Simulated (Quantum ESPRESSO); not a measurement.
Runs of Quantum ESPRESSO 7.5 on NiTe2. It takes space group P-3m1 (No. 164, trigonal). The conventional cell has a = 3.861 Å, b = 3.861 Å, c = 5.297 Å, α = 90.00°, β = 90.00°, γ = 120.00°. Ni (site symmetry -3m) is surrounded by 6 Te at 2.59 Å. Te (site symmetry 3m) is surrounded by 3 Ni at 2.59 Å. 

```tsv
k mesh	start of the occupations	iterations with occupations held	diago david ndim	other keys	gap on the mesh (eV)	largest force (eV/Å)
3 × 3 × 2	random2	8	-	-	none	0.24
3 × 3 × 2, shifted	random6	8	-	kshift = 1 × 1 × 1	none	0.25
2 × 2 × 2	random3	-	4	k = 2 × 2 × 2; diago_david_ndim = 4	-	(a)
3 × 3 × 2	random5	8	-	-	none	0.24
```

Alike in all rows: task single point; level PBEsol+U; potentials or basis PseudoDojo 0.4.1 SR PBEsol standard; no spin polarisation; Ni d U = 4 eV, J = 0.8 eV; cell as given; cutoff (eV) 1333; smearing gaussian 0.05 eV; the mesh is coarse, so values aren't converged.

Problem. Estimate the missing entries.

Solution. (a) 0.16.

Caveats: all runs use coarse meshes; the U is typed as a test and isn't derived for this compound; U without spin polarisation on a metal has little footing (some runs).

A k mesh can miss the band edges, and the runs leave out spin-orbit coupling on Te.

A gap of «none» marks a metal or a gap under the smearing width.

Run times: 4 timed runs behind this (PBEsol+U single point; inputs of 3 atoms) took 61 s to 2.6 min of wall time each, on one thread of Intel Xeon Platinum 8259CL (Skylake/Cascade Lake). The hosts were shared with other jobs.
